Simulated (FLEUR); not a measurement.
**NdSb under changes of volume**

One of the cells (31.825 Å³/atom); the others are scaled copies at fixed shape and fractional positions:

```
Nd Sb
1.0
     0.00000    3.16900    3.16900
     3.16900    0.00000    3.16900
     3.16900    3.16900    0.00000
Nd Sb
1 1
Direct
  0.00000 0.00000 0.00000
  0.50000 0.50000 0.50000
```

- Program: FLEUR MaX-R8.1 (later development tree)
- Functional: PBEsol
- Potentials or basis: all-electron
- Basis: FLAPW
- Kmax: 4.1 1/bohr
- k mesh: 7 × 7 × 7
- Occupations: fermi-dirac, width 0.05 eV
- Spin: collinear spin, ferromagnetic start
- Starting moments: [3.0, 0.0] μB

```tsv
volume (Å³/atom)	energy over the lowest point (meV/atom)	moment (μB per cell)
29.915	4.83	3.09
30.552	0.00	3.10
31.825	?	?
33.098	20.21	3.11
33.734	33.12	3.12
```

What does the run at 31.825 Å³/atom give?

Energy over the lowest point 3.07 meV/atom; moment 3.11 μB per cell.

Worked out: A Birch-Murnaghan fit of order 2 (a polynomial in V^(-2/3)) to the other rows has its minimum at 30.94 Å³/atom with B0 = V·E''(V) = 50 GPa. It gives 3.06 meV/atom at 31.825 Å³/atom, against the run's 3.07. A straight line through the other rows of the moment, of slope 0.00665 μB per Å³/atom, gives 3.11 μB, against the run's 3.11.

Energies are extrapolated to zero smearing.

Caveats: the magnetic or orbital state may not be the lowest; without U or exact exchange the f levels are misplaced, which can shift volumes.

Time and hardware: 5 timed runs behind this (PBEsol equation of state; inputs of 2 atoms) took 2.7 to 3 min of wall time each (median 2.8 min), on one thread of Arm Neoverse V1. Launch command: `inpgen -f crystal.txt -profile fastHighL; fleur_MPI`. The hosts were shared with other jobs.
